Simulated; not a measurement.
# YbNi2 (Fd-3m): from the listed cell to zero pressure

Where does the pressure of YbNi2 (Fd-3m) vanish? Each run's pressure sets the next volume.

Computed with an electronic-structure code (DFT PBE, scalar-relativistic, plane waves, PAW, unless a step's input says otherwise).

### 1 Starting point

It takes space group Fd-3m (No. 227, cubic). Conventional cell: a = 7.099 Å, b = 7.099 Å, c = 7.099 Å, α = 90.00°, β = 90.00°, γ = 90.00°. Around Yb (site symmetry -43m) lie 12 Ni at 2.94 Å and 4 Yb at 3.07 Å. Ni (site symmetry -3m) has 6 Ni at 2.51 Å as nearest neighbours.

Structure file:

```
CELL_PARAMETERS angstrom
0.00000 3.54950 3.54950
3.54950 0.00000 3.54950
3.54950 3.54950 0.00000
ATOMIC_POSITIONS crystal
Yb 0.00000 0.00000 0.00000
Yb 0.25000 0.25000 0.25000
Ni 0.62500 0.62500 0.62500
Ni 0.12500 0.62500 0.62500
Ni 0.62500 0.62500 0.12500
Ni 0.62500 0.12500 0.62500
```

The moments start at Ni 0.80 μB.

### 2 First run, at the start cell

The input, input.yaml:

```yaml
crystal:
  lattice:
    - [0.0, 3.5495, 3.5495]
    - [3.5495, 0.0, 3.5495]
    - [3.5495, 3.5495, 0.0]
  atoms:
    - { symbol: Yb, position: [0.0, 0.0, 0.0] }
    - { symbol: Yb, position: [0.25, 0.25, 0.25] }
    - { symbol: Ni, position: [0.625, 0.625, 0.625], spin: 0.8 }
    - { symbol: Ni, position: [0.125, 0.625, 0.625], spin: 0.8 }
    - { symbol: Ni, position: [0.625, 0.625, 0.125], spin: 0.8 }
    - { symbol: Ni, position: [0.625, 0.125, 0.625], spin: 0.8 }
basis:
  ecutwfc: 420
  ecutrho_ratio: 4
kpoints:
  mp_grid: { grid: [10, 10, 10] }
hamiltonian:
  xc: pbe
scf:
  occupations: { method: gaussian, width: 0.05 }
output:
  forces: true
  stress: true
  eigenvalues: true
  populations: true
magnetization:
  spin_polarized: true
```

Command:

```bash
$ dft run input.yaml --threads 4 --pin off --max-ram 10240MiB --backend cpu --events-out ev --progress --plain --runs-dir out
```

What it wrote (excerpt; [...] marks lines left out):

```text
Warning: RAYON_NUM_THREADS=4 ignored (pool sized by the plan → 4); use --threads N
Yb: projections on atomic orbitals take those of the free atom [Kr 4d10] 4f14 5s2 5p6 5d0 6s2, of charge +0.00 (hamiltonian.pseudopotentials.projection_atoms); the dataset's partial waves leave at most 1.5e-4 of an orbital's norm unspanned inside its sphere
[...]
Pseudopotentials: kind: paw
Pseudopotential: Yb, paw, valence charge 24, recommended cutoff 420 eV (normal), Yb.paw
Pseudopotential: Ni, paw, valence charge 18, recommended cutoff 420 eV (normal), Ni.paw
Functional definition: PBE
[...]
Crystal: 6 atoms, lattice volume = 89.440 Å³
Basis set: ecut = 420 eV, 1807 PW (Γ), exchange–correlation on 72×72×72 points (8 copies of the dense FFT grid, shifted against one another)
Bands: 74, of which v1, the nominal top of the filled ones, is band 60 counted from 1 (59 counted from 0)
Symmetry: 48 space group operations
Space group: Fd-3m (ITA 227), of the structure as read, at distance tolerance 4.5e-5 Å
Magnetic group: BNS 227.128 (UNI 1630), of the structure as read, at distance tolerance 4.5e-5 Å
k-points: 47 of 1000
[...]
Starting moments: Σ|m| = 3.2 μB on 4 of 6 sites
[...]
SCF iter   1: F=—  HF=-50947.481961 eV  |F-HF|=—  |Δ(HF+E_count)|=         —  Δρ=5.85e-2 (↑5.85e-2 ↓3.95e-2)  dr2=2.52e0  dr2_m=1.21e0  M=1.605 μB ∫|m|=1.904 μB  β_m=0.30  ethr=2.10e-3  ⟨swp⟩=1.2  Hψ=37541  notcnv=0
[...]
SCF converged after 22 iterations
Magnetization: 0.3284 μB (60.1642 up, 59.8358 down)
Absolute magnetization: 0.4100 μB (∫|ρ↑−ρ↓|, with the PAW one-centre terms)
Spin contamination: 0.0082 ħ² per cell (⟨S²⟩ above its minimum at these occupations)
Per-site moments (μB) at R_I (Å): [(0.029581649307040592, 1.2140245933784193), (0.029581649307040336, 1.2140245933784193), (0.0751097341769457, 1.0353236519264308), (0.07510973417694644, 1.0353236519264308), (0.0751097341769465, 1.0353236519264308), (0.07510973417694639, 1.0353236519264308)]
Free energy (F): -50950.847085 eV
[...]
E sigma→0 (E₀):  -50950.840472 eV
Entropy (-TS):   -0.013225 eV (-2.204 meV/atom)
Fermi energy:    17.462062 eV
[...]
--- Forces (eV/Å), atoms counted from 1 ---
  atom   1  Yb     0.00000000    -0.00000000    -0.00000000
  atom   2  Yb    -0.00000000     0.00000000    -0.00000000
  atom   3  Ni     0.00000000    -0.00000000    -0.00000000
  atom   4  Ni     0.00000000     0.00000000    -0.00000000
  atom   5  Ni     0.00000000    -0.00000000    -0.00000000
  atom   6  Ni     0.00000000     0.00000000    -0.00000000
[...]
--- Stress (GPa, compression-positive) ---
        1.887390       0.000000       0.000000
        0.000000       1.887390       0.000000
        0.000000       0.000000       1.887390
  P = ⅓ Tr σ = 1.8874 GPa (18.874 kbar)
--- Band table (eV; the first three rows and the last of 94) ---
[...]
--- Löwdin populations: 6 sites ---
  site symbol       q [e]    m [muB]
     0     Yb     24.5720     0.0215
     1     Yb     24.5720     0.0215
     2     Ni     17.5490     0.0736
     3     Ni     17.5490     0.0736
     4     Ni     17.5490     0.0736
     5     Ni     17.5490     0.0736
  spilling = 0.005500 (of n_electrons = 120.000000)
```

Run time: 60 s. Hardware: 4 threads of Arm Neoverse N1, shared host; peak memory 0.82 GiB.

In short: volume 14.907 Å³/atom, pressure 1.89 GPa, no gap, moments in the atoms' spheres Ni 0.08 μB.

### 3 Next volume, run 2

The input, input.yaml:

```yaml
crystal:
  lattice:
    - [0.0, 3.5643253057, 3.5643253057]
    - [3.5643253057, 0.0, 3.5643253057]
    - [3.5643253057, 3.5643253057, 0.0]
  atoms:
    - { symbol: Yb, position: [0.0, 0.0, 0.0] }
    - { symbol: Yb, position: [0.25, 0.25, 0.25] }
    - { symbol: Ni, position: [0.625, 0.625, 0.625], spin: 0.08 }
    - { symbol: Ni, position: [0.125, 0.625, 0.625], spin: 0.08 }
    - { symbol: Ni, position: [0.625, 0.625, 0.125], spin: 0.08 }
    - { symbol: Ni, position: [0.625, 0.125, 0.625], spin: 0.08 }
basis:
  ecutwfc: 420
  ecutrho_ratio: 4
kpoints:
  mp_grid: { grid: [10, 10, 10] }
hamiltonian:
  xc: pbe
scf:
  occupations: { method: gaussian, width: 0.05 }
output:
  forces: true
  stress: true
  eigenvalues: true
  populations: true
magnetization:
  spin_polarized: true
```

Command:

```bash
$ dft run input.yaml --threads 4 --pin off --max-ram 10240MiB --backend cpu --events-out ev --progress --plain --runs-dir out
```

What it wrote (excerpt; [...] marks lines left out):

```text
Warning: RAYON_NUM_THREADS=4 ignored (pool sized by the plan → 4); use --threads N
Yb: projections on atomic orbitals take those of the free atom [Kr 4d10] 4f14 5s2 5p6 5d0 6s2, of charge +0.00 (hamiltonian.pseudopotentials.projection_atoms); the dataset's partial waves leave at most 1.5e-4 of an orbital's norm unspanned inside its sphere
[...]
[... 4 set-up lines as earlier in the session ...]
[...]
Crystal: 6 atoms, lattice volume = 90.565 Å³
Basis set: ecut = 420 eV, 1807 PW (Γ), exchange–correlation on 72×72×72 points (8 copies of the dense FFT grid, shifted against one another)
Bands: 73, of which v1, the nominal top of the filled ones, is band 60 counted from 1 (59 counted from 0)
[... 1 set-up line as earlier in the session ...]
[...]
Entropy (-TS):   -0.013113 eV (-2.186 meV/atom)
Fermi energy:    17.205112 eV
[...]
--- Forces (eV/Å), atoms counted from 1 ---
  atom   1  Yb     0.00000000    -0.00000000     0.00000000
  atom   2  Yb    -0.00000000    -0.00000000    -0.00000000
  atom   3  Ni     0.00000000    -0.00000000    -0.00000000
  atom   4  Ni     0.00000000    -0.00000000     0.00000000
  atom   5  Ni     0.00000000     0.00000000     0.00000000
  atom   6  Ni     0.00000000    -0.00000000    -0.00000000
[...]
--- Stress (GPa, compression-positive) ---
        0.484358      -0.000000       0.000000
       -0.000000       0.484358      -0.000000
        0.000000       0.000000       0.484358
  P = ⅓ Tr σ = 0.4844 GPa (4.844 kbar)
--- Band table (eV; the first three rows and the last of 94) ---
[...]
--- Löwdin populations: 6 sites ---
  site symbol       q [e]    m [muB]
     0     Yb     24.5629     0.0278
     1     Yb     24.5629     0.0278
     2     Ni     17.5524     0.0959
     3     Ni     17.5524     0.0959
     4     Ni     17.5524     0.0959
     5     Ni     17.5524     0.0959
  spilling = 0.005538 (of n_electrons = 120.000000)
```

Wall time 63 s (4 threads of Arm Neoverse N1, shared host); peak memory 0.82 GiB.

In short: volume 15.094 Å³/atom, pressure 0.48 GPa, no gap, moments in the atoms' spheres Ni 0.10 μB.

### 4 Next volume, run 3

The input, input.yaml:

```yaml
crystal:
  lattice:
    - [0.0, 3.5696584516, 3.5696584516]
    - [3.5696584516, 0.0, 3.5696584516]
    - [3.5696584516, 3.5696584516, 0.0]
  atoms:
    - { symbol: Yb, position: [0.0, 0.0, 0.0] }
    - { symbol: Yb, position: [0.25, 0.25, 0.25] }
    - { symbol: Ni, position: [0.625, 0.625, 0.625], spin: 0.11 }
    - { symbol: Ni, position: [0.125, 0.625, 0.625], spin: 0.11 }
    - { symbol: Ni, position: [0.625, 0.625, 0.125], spin: 0.11 }
    - { symbol: Ni, position: [0.625, 0.125, 0.625], spin: 0.11 }
basis:
  ecutwfc: 420
  ecutrho_ratio: 4
kpoints:
  mp_grid: { grid: [10, 10, 10] }
hamiltonian:
  xc: pbe
scf:
  occupations: { method: gaussian, width: 0.05 }
output:
  forces: true
  stress: true
  eigenvalues: true
  populations: true
magnetization:
  spin_polarized: true
```

Command:

```bash
$ dft run input.yaml --threads 4 --pin off --max-ram 10240MiB --backend cpu --events-out ev --progress --plain --runs-dir out
```

What it wrote (excerpt; [...] marks lines left out):

```text
Warning: RAYON_NUM_THREADS=4 ignored (pool sized by the plan → 4); use --threads N
Yb: projections on atomic orbitals take those of the free atom [Kr 4d10] 4f14 5s2 5p6 5d0 6s2, of charge +0.00 (hamiltonian.pseudopotentials.projection_atoms); the dataset's partial waves leave at most 1.5e-4 of an orbital's norm unspanned inside its sphere
[...]
[... 4 set-up lines as earlier in the session ...]
[...]
Crystal: 6 atoms, lattice volume = 90.972 Å³
Basis set: ecut = 420 eV, 1807 PW (Γ), exchange–correlation on 72×72×72 points (8 copies of the dense FFT grid, shifted against one another)
Bands: 73, of which v1, the nominal top of the filled ones, is band 60 counted from 1 (59 counted from 0)
[... 1 set-up line as earlier in the session ...]
[...]
Entropy (-TS):   -0.013080 eV (-2.180 meV/atom)
Fermi energy:    17.113763 eV
[...]
--- Forces (eV/Å), atoms counted from 1 ---
  atom   1  Yb     0.00000000     0.00000000    -0.00000000
  atom   2  Yb     0.00000000     0.00000000    -0.00000000
  atom   3  Ni     0.00000000    -0.00000000    -0.00000000
  atom   4  Ni     0.00000000    -0.00000000     0.00000000
  atom   5  Ni     0.00000000    -0.00000000     0.00000000
  atom   6  Ni     0.00000000    -0.00000000    -0.00000000
[...]
--- Stress (GPa, compression-positive) ---
        0.002572      -0.000000      -0.000000
       -0.000000       0.002572      -0.000000
       -0.000000      -0.000000       0.002572
  P = ⅓ Tr σ = 0.0026 GPa (0.026 kbar)
--- Band table (eV; the first three rows and the last of 94) ---
[...]
--- Löwdin populations: 6 sites ---
  site symbol       q [e]    m [muB]
     0     Yb     24.5597     0.0307
     1     Yb     24.5597     0.0307
     2     Ni     17.5536     0.1056
     3     Ni     17.5536     0.1056
     4     Ni     17.5536     0.1056
     5     Ni     17.5536     0.1056
  spilling = 0.005551 (of n_electrons = 120.000000)
```

It took 61 s on 4 threads of Arm Neoverse N1, shared host; peak memory 0.82 GiB.

This gives: volume 15.162 Å³/atom, pressure 0.00 GPa, no gap, moments in the atoms' spheres Ni 0.11 μB.

### 5 The runs together

```csv
run,functional,volume (Å³/atom),pressure (GPa),energy from the first of its functional (meV/atom),k mesh
1,PBE,14.907,1.89,0.0,10×10×10
2,PBE,15.094,0.48,-1.4,10×10×10
3,PBE,15.162,0.00,-1.5,10×10×10
```

### 6 Summary of results

| quantity | value |
| --- | --- |
| volume | 15.162 Å³/atom |
| pressure | 0.00 GPa |
| conventional cell | a = 7.139 Å, b = 7.139 Å, c = 7.139 Å, α = 90.00°, β = 90.00°, γ = 90.00° |
| gap on the mesh | none (metal) |
| moments in the spheres | Ni 0.11 μB |

**Reading.** The volume went from 14.91 to 15.16 Å³/atom (+1.7 %), where 0.00 GPa is left. Only the order of the starting moments is followed; others weren't tried in this session. No U acts on the 4f shell. Spin–orbit coupling is left out, though the cell holds Yb.
